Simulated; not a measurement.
**Zr in [Kr] 4d2 5s2: an all-electron calculation**

Aim: the levels, the sizes of the orbitals and the parts of the energy of neutral zirconium.

The numbers are computed with a radial shooting solver on a logarithmic mesh, Libxc functionals (scalar-relativistic Kohn-Sham, PBE, spin-unpolarised, spherical densities, finite nucleus), except any that are marked as measured or tabulated.

## (1) Starting point

| Item | Value |
| --- | --- |
| element | zirconium (Z = 40) |
| charge | 0 |
| electrons | 40 |
| configuration | [Kr] 4d2 5s2 |
| nuclear rms radius | 4.2694 fm |

Outer shells as boxes (Hund's rule):

Zr
```
[Kr] core
4d [↑ ][↑ ][  ][  ][  ]
5s [↑↓]
```

## (2) The run

Input:

```text
Z 40
configuration [Kr] 4d2 5s2 5p0 6s0 4f0 5d0
relativity scalar-relativistic
functional pbe,pbe
spin unpolarised
nucleus finite rms 4.2694 fm
c 137.035999084
```

Run with:

```console
python run_ks.py task.json out
```

All runs below come from this command, one after another.

What does the calculation give?

The runs gave:

```
                        quantity                value
                    total energy  -3598.48923 hartree
exchange-correlation share of it               3.16 %
                            −T/E               1.0282
          highest occupied level        4d, -3.599 eV
    most extended occupied level  5s, <r> = 3.73 bohr
 radius at density 0.001 e/bohr³            5.08 bohr
    maxima of the radial density                    3
         ionisation energy, NIST      6.634 (exp.) eV
```

**Reading.** The radial density shows 3 maxima for 5 occupied principal shells; where shells overlap, one shows as a shoulder or not at all. −T/E is 1.028: with relativity the kinetic term as defined here no longer equals −E. Minus the highest eigenvalue, 3.599 eV, is 54 % of the tabulated ionisation energy (6.634 eV); the potential of a semilocal functional falls off too fast, so its top eigenvalue is too shallow. Spin polarisation and multiplet splitting are left out.

**Sources of the measured values.**

NIST reports: ionisation energy of Zr 6.63413 eV.

Cost: the run behind this needed 0.16 s of wall time on one thread (processor not recorded).
